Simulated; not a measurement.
# H4OPSb: a spread of methods and bases

How do the results and run time of H4OPSb respond when the settings are drawn wide?

Program: an electronic-structure code, Gaussian basis. Level of theory: the settings change from run to run. These are calculated values, not measurements.

### 1 The geometry

The geometry comes from an earlier relaxation with PBE0-D4 in a triple-zeta def2 set; it is a stationary point, not always the lowest conformer. Sb takes a core potential in def2 sets; no spin-orbit term is included.

7 atoms, charge 0, spin multiplicity 1.

Atoms are counted from 1 here; the program's logs count them from 0.

Bond lengths: O1–P2 1.646 Å, O1–H4 0.962 Å, P2–Sb3 2.542 Å, P2–H5 1.432 Å, Sb3–H6 1.708 Å, Sb3–H7 1.715 Å. Angles: P2–O1–H4 114.4°, O1–P2–Sb3 105.0°, O1–P2–H5 101.2°, Sb3–P2–H5 90.3°, P2–Sb3–H6 91.1°, P2–Sb3–H7 92.3°, H6–Sb3–H7 91.4°.

### 2 PBE/ANO-RCC-VTZP

Options: D3(BJ) with three-body dispersion.

in.yaml

```yaml
crystal:
  periodic: [false, false, false]
  atoms:
    - {symbol: O, position_ang: [-1.535169, -0.320878, -0.598610]}
    - {symbol: P, position_ang: [-0.322969, 0.647733, -1.147281]}
    - {symbol: Sb, position_ang: [1.402216, 0.664497, 0.719474]}
    - {symbol: H, position_ang: [-1.235176, -1.105814, -0.130409]}
    - {symbol: H, position_ang: [0.470043, -0.290421, -1.882486]}
    - {symbol: H, position_ang: [0.254194, 1.284095, 1.821166]}
    - {symbol: H, position_ang: [1.028061, -0.947212, 1.172345]}
basis:
  gaussian: {orbitals: ANO-RCC-VTZP}
hamiltonian: {xc: {name: PBE}, dispersion: d3bjatm}
```

The run is started by

```
$ dft run in.yaml --threads 2 --pin off --events-out ev --progress --plain --max-ram 4352MiB
```

Log:

```text
Functional definition: PBE
  name "PBE"
  cite "Perdew, Burke & Ernzerhof, Phys. Rev. Lett. 77, 3865 (1996) doi:10.1103/PhysRevLett.77.3865"
  parent pbe
  parameter kappa = 0.804
  parameter beta = 0.06672455060314922
  exchange = pbe_x(kappa = kappa, mu = beta*pi^2/3)
  correlation = pbe_c(beta = beta)
1435 factors; their error is unknown
mean field evaluation 1: about -187752.8729 eV, gradient 5.9e1 eV
mean field evaluation 2: about -187676.8289 eV, gradient 1.8e2 eV
mean field evaluation 4: about -187758.5233 eV, gradient 1.4e1 eV
mean field evaluation 8: about -187759.0871 eV, gradient 1.4e-1 eV
mean field evaluation 16: about -187759.0477 eV, gradient 3.4e-4 eV
mean field -187759.04772896 eV, -6900.0177363858 hartree, gradient 2.8e-5 eV, S^2 0.000000; 0 other end points of the search recorded, 0 dependent functions left out
reference -187759.04779726 eV, -6900.0177388955 hartree; 39, 39 occupied and 149, 149 virtual orbitals, 1435 factors
Total energy: -187759.21315865 eV, -6900.0238158145 hartree
Relativity: scalar
```

Wall time 21 s (2 threads of Intel Xeon at 2.50GHz, shared host); peak memory 0.33 GiB.

### 3 r2SCAN50/ANO-RCC-VTZP

Options: atoms shaken by 0.03 Å, the search for lower states set to light.

in.yaml

```yaml
crystal:
  periodic: [false, false, false]
  atoms:
    - {symbol: O, position_ang: [-1.517647, -0.317306, -0.556261]}
    - {symbol: P, position_ang: [-0.307599, 0.626944, -1.117589]}
    - {symbol: Sb, position_ang: [1.391923, 0.665501, 0.761769]}
    - {symbol: H, position_ang: [-1.216548, -1.103369, -0.166004]}
    - {symbol: H, position_ang: [0.394923, -0.289776, -1.871018]}
    - {symbol: H, position_ang: [0.275997, 1.305609, 1.809895]}
    - {symbol: H, position_ang: [1.001716, -0.912316, 1.163364]}
basis:
  gaussian: {orbitals: ANO-RCC-VTZP}
hamiltonian: {xc: {name: r2SCAN50}}
scf: {lower_state_search: light}
output: {forces: true}
```

Same command.

Log:

```text
Functional definition: r2SCAN50
  name "r2SCAN50"
  cite "Bursch, Neugebauer, Ehlert & Grimme, J. Chem. Phys. 156, 134105 (2022) doi:10.1063/5.0086040"
  cite "Furness, Kaplan, Ning, Perdew & Sun, J. Phys. Chem. Lett. 11, 8208 (2020) doi:10.1021/acs.jpclett.0c02405"
  cite "Furness, Kaplan, Ning, Perdew & Sun, J. Phys. Chem. Lett. 11, 9248 (2020) doi:10.1021/acs.jpclett.0c03077"
  parent r2scan
  parameter a = 0.5
  parameter k0 = 0.174
  parameter k1 = 0.065
  parameter a1 = 4.9479
  exchange = (1 - a)*r2scan_x(k0 = k0, k1 = k1, a1 = a1) + a*exact_x
  correlation = r2scan_c
1245 factors; integrals over basis functions are off by at most 8.9e-4 eV
mean field evaluation 1: about -187769.7240 eV, gradient 4.2e1 eV
mean field evaluation 2: about -187767.9673 eV, gradient 5.2e1 eV
mean field evaluation 4: about -187772.6616 eV, gradient 1.3e0 eV
mean field evaluation 8: about -187772.7646 eV, gradient 1.2e-1 eV
mean field evaluation 16: about -187772.7646 eV, gradient 5.8e-5 eV
mean field -187772.76461085 eV, -6900.5218224976 hartree, gradient 5.8e-5 eV, S^2 0.000000; 0 other end points of the search recorded, 0 dependent functions left out
the calculation of the forces begins
reference -187772.76462459 eV, -6900.5218230025 hartree; 39, 39 occupied and 149, 149 virtual orbitals, 1245 factors
Total energy: -187772.76462459 eV, -6900.5218230025 hartree
Relativity: scalar
Atom 0 at    -1.517647    -0.317306    -0.556261 Å, force    -0.179955     1.042869    -0.527741 eV/Å
Atom 1 at    -0.307599     0.626944    -1.117589 Å, force    -0.546813     0.770562     0.429469 eV/Å
Atom 2 at     1.391923     0.665501     0.761769 Å, force     0.319737     0.014968    -0.636692 eV/Å
Atom 3 at    -1.216548    -1.103369    -0.166004 Å, force     0.271750    -1.109341     0.577682 eV/Å
Atom 4 at     0.394923    -0.289776    -1.871018 Å, force     0.531386    -0.549383    -0.340110 eV/Å
Atom 5 at     0.275997     1.305609     1.809895 Å, force    -0.353517     0.155984     0.299953 eV/Å
Atom 6 at     1.001716    -0.912316     1.163364 Å, force    -0.042587    -0.325659     0.197440 eV/Å
Dipole moment:     0.245550    -0.266071     0.109408 e Å
```

Wall time 86 s (2 threads of Intel Xeon at 2.50GHz, shared host); peak memory 0.6 GiB.

Largest force 1.280 eV/Å, dipole 1.82 D.

### 4 B97M-V/def2-TZVP

Options: unrestricted orbitals, atoms shaken by 0.03 Å, density fitting with def2-universal-jkfit, high accuracy.

in.yaml

```yaml
crystal:
  periodic: [false, false, false]
  atoms:
    - {symbol: O, position_ang: [-1.548372, -0.279659, -0.608163]}
    - {symbol: P, position_ang: [-0.339095, 0.653645, -1.164859]}
    - {symbol: Sb, position_ang: [1.406835, 0.691736, 0.699043]}
    - {symbol: H, position_ang: [-1.270241, -1.080090, -0.155827]}
    - {symbol: H, position_ang: [0.392780, -0.312740, -1.856166]}
    - {symbol: H, position_ang: [0.285096, 1.262579, 1.850233]}
    - {symbol: H, position_ang: [1.028381, -0.906940, 1.180519]}
basis:
  gaussian: {orbitals: def2-TZVP, fitting: {mean_field: def2-universal-jkfit}}
magnetization: {spin_polarized: true, initial_magnetization: 0}
hamiltonian: {xc: {name: B97M-V}}
accuracy: high
output: {forces: true}
```

The command is unchanged.

Log:

```text
Functional definition: B97M-V
  name "B97M-V"
  cite "Mardirossian & Head-Gordon, J. Chem. Phys. 142, 074111 (2015) doi:10.1063/1.4907719"
  cite "Becke, J. Chem. Phys. 107, 8554 (1997) doi:10.1063/1.475007"
  cite "Vydrov & Van Voorhis, J. Chem. Phys. 133, 244103 (2010) doi:10.1063/1.3521275"
  # Of w^i u^j: cxij and so on, Table III.
  parameter cx00 = 1.000
  parameter cx01 = 1.308
  parameter cx02 = 1.901
  parameter cx10 = 0.416
  parameter cx11 = 3.070
  parameter css00 = 1.000
  parameter css02 = -1.855
  parameter css10 = -5.668
  parameter css32 = -20.497
  parameter css42 = -20.364
  parameter cos00 = 1.000
  parameter cos01 = 1.573
  parameter cos03 = -6.298
  parameter cos10 = 2.535
  parameter cos32 = -6.427
  parameter b = 6.0
  parameter c = 0.01
  gx(w, u) = cx00 + cx01*u + cx02*u^2 + (cx10 + cx11*u)*w
  gss(w, u) = css00 + css02*u^2 + css10*w + (css32*w^3 + css42*w^4)*u^2
  gos(w, u) = cos00 + cos01*u + cos03*u^3 + cos10*w + cos32*w^3*u^2
  exchange = spin_sum(e_x_unif_s*gx(b97_w, b97_u_x))
  correlation = spin_sum(e_c_pw_mod_same_spin*gss(b97_w, b97_u_same))
      + integral(e_c_pw_mod_opposite_spin*gos(b97_w_opposite, b97_u_opposite)) + vv10(b, c)
495 factors; integrals over basis functions are off by at most 8.8e-1 eV
mean field evaluation 1: about -17932.0328 eV, gradient 3.6e1 eV
mean field evaluation 2: about -17900.7290 eV, gradient 9.0e1 eV
mean field evaluation 4: about -17936.7476 eV, gradient 4.2e0 eV
mean field evaluation 8: about -17936.8472 eV, gradient 1.5e-1 eV
mean field evaluation 16: about -17936.8473 eV, gradient 2.4e-5 eV
mean field -17936.84726597 eV, -659.1669789926 hartree, gradient 1.9e-8 eV, S^2 0.000000; 0 other end points of the search recorded, 0 dependent functions left out
the calculation of the forces begins
reference -17936.84727156 eV, -659.1669791981 hartree; 25, 25 occupied and 117, 117 virtual orbitals, 495 factors
Total energy: -17936.84727156 eV, -659.1669791981 hartree
Atom 0 at    -1.548372    -0.279659    -0.608163 Å, force    -0.547595    -0.244825     0.277928 eV/Å
Atom 1 at    -0.339095     0.653645    -1.164859 Å, force    -0.095291     0.686146     0.189153 eV/Å
Atom 2 at     1.406835     0.691736     0.699043 Å, force     0.128526     0.026642    -0.062207 eV/Å
Atom 3 at    -1.270241    -1.080090    -0.155827 Å, force     0.029741     0.021663    -0.000930 eV/Å
Atom 4 at     0.392780    -0.312740    -1.856166 Å, force     0.584814    -0.426163    -0.420924 eV/Å
Atom 5 at     0.285096     1.262579     1.850233 Å, force    -0.117714     0.166147     0.033248 eV/Å
Atom 6 at     1.028381    -0.906940     1.180519 Å, force     0.017519    -0.229609    -0.016268 eV/Å
Dipole moment:     0.242442    -0.228900     0.072652 e Å
```

It took 1.7 min on 2 threads of Intel Xeon at 2.50GHz, shared host; peak memory 0.86 GiB.

Largest force 0.837 eV/Å, dipole 1.64 D, ⟨S²⟩ 0.000.

### 5 wB97X-V/def2-TZVPD

Set apart from the defaults: charge -1, multiplicity 2, restricted open-shell orbitals, a point charge of -1.00 e beside it.

in.yaml

```yaml
crystal:
  periodic: [false, false, false]
  atoms:
    - {symbol: O, position_ang: [-1.535169, -0.320878, -0.598610]}
    - {symbol: P, position_ang: [-0.322969, 0.647733, -1.147281]}
    - {symbol: Sb, position_ang: [1.402216, 0.664497, 0.719474]}
    - {symbol: H, position_ang: [-1.235176, -1.105814, -0.130409]}
    - {symbol: H, position_ang: [0.470043, -0.290421, -1.882486]}
    - {symbol: H, position_ang: [0.254194, 1.284095, 1.821166]}
    - {symbol: H, position_ang: [1.028061, -0.947212, 1.172345]}
basis:
  gaussian: {orbitals: def2-TZVPD, point_charges: [{charge: -1.00, position_ang: [6.112, 0.951, 0.687]}]}
total_charge: -1
magnetization: {spin_polarized: false, initial_magnetization: 1}
hamiltonian: {xc: {name: wB97X-V}}
output: {forces: true}
```

The command is unchanged.

Log:

```text
Functional definition: wB97X-V
  name "wB97X-V"
  cite "Mardirossian & Head-Gordon, Phys. Chem. Chem. Phys. 16, 9904 (2014) doi:10.1039/C3CP54374A"
  cite "Becke, J. Chem. Phys. 107, 8554 (1997) doi:10.1063/1.475007"
  cite "Vydrov & Van Voorhis, J. Chem. Phys. 133, 244103 (2010) doi:10.1063/1.3521275"
  parameter omega = 0.3/bohr
  parameter cx = 0.167
  parameter cx1 = 0.603
  parameter cx2 = 1.194
  parameter css0 = 0.556
  parameter css1 = -0.257
  parameter cos0 = 1.219
  parameter cos1 = -1.850
  parameter b = 6.0
  parameter c = 0.01
  exchange = spin_sum(e_x_unif_sr(omega)*poly(b97_u_x, 1 - cx, cx1, cx2)) + cx*exact_x_sr(omega) + exact_x_lr(omega)
  correlation = spin_sum(e_c_pw_same_spin*poly(b97_u_same, css0, css1))
      + integral(e_c_pw_opposite_spin*poly(b97_u_opposite, cos0, cos1)) + vv10(b, c)
1136 factors; their error is unknown
371 factors; integrals over basis functions are off by at most 1.5e-5 eV
mean field evaluation 1: about -17932.5434 eV, gradient 2.3e1 eV
mean field evaluation 2: about -17933.1498 eV, gradient 2.2e1 eV
mean field evaluation 4: about -17934.0334 eV, gradient 1.7e0 eV
mean field evaluation 8: about -17934.0736 eV, gradient 2.4e-1 eV
mean field evaluation 16: about -17934.1991 eV, gradient 4.9e-3 eV
mean field evaluation 32: about -17934.1991 eV, gradient 2.8e-5 eV
mean field -17934.19913294 eV, -659.0696618989 hartree, gradient 1.1e-5 eV, S^2 0.750000; 6 other end points of the search recorded, 0 dependent functions left out
the calculation of the forces begins
reference -17934.19913470 eV, -659.0696619634 hartree; 26, 25 occupied and 149, 150 virtual orbitals, 1136 factors
Total energy: -17934.19913470 eV, -659.0696619634 hartree
Atom 0 at    -1.535169    -0.320878    -0.598610 Å, force    -0.268662     1.039042    -0.582035 eV/Å
Atom 1 at    -0.322969     0.647733    -1.147281 Å, force    -0.243041    -0.031036    -0.041467 eV/Å
Atom 2 at     1.402216     0.664497     0.719474 Å, force     0.097686    -0.085703     0.022392 eV/Å
Atom 3 at    -1.235176    -1.105814    -0.130409 Å, force     0.213814    -1.039222     0.497186 eV/Å
Atom 4 at     0.470043    -0.290421    -1.882486 Å, force     0.019967    -0.040646    -0.058365 eV/Å
Atom 5 at     0.254194     1.284095     1.821166 Å, force    -0.072627     0.003865     0.094223 eV/Å
Atom 6 at     1.028061    -0.947212     1.172345 Å, force     0.045224     0.135100     0.045016 eV/Å
Dipole moment:     2.446749     1.102815     0.644075 e Å
```

Wall time 1.9 min (2 threads of Intel Xeon at 2.50GHz, shared host); peak memory 0.77 GiB.

Largest force 1.221 eV/Å.

(Part 1 of 2 ends here.)
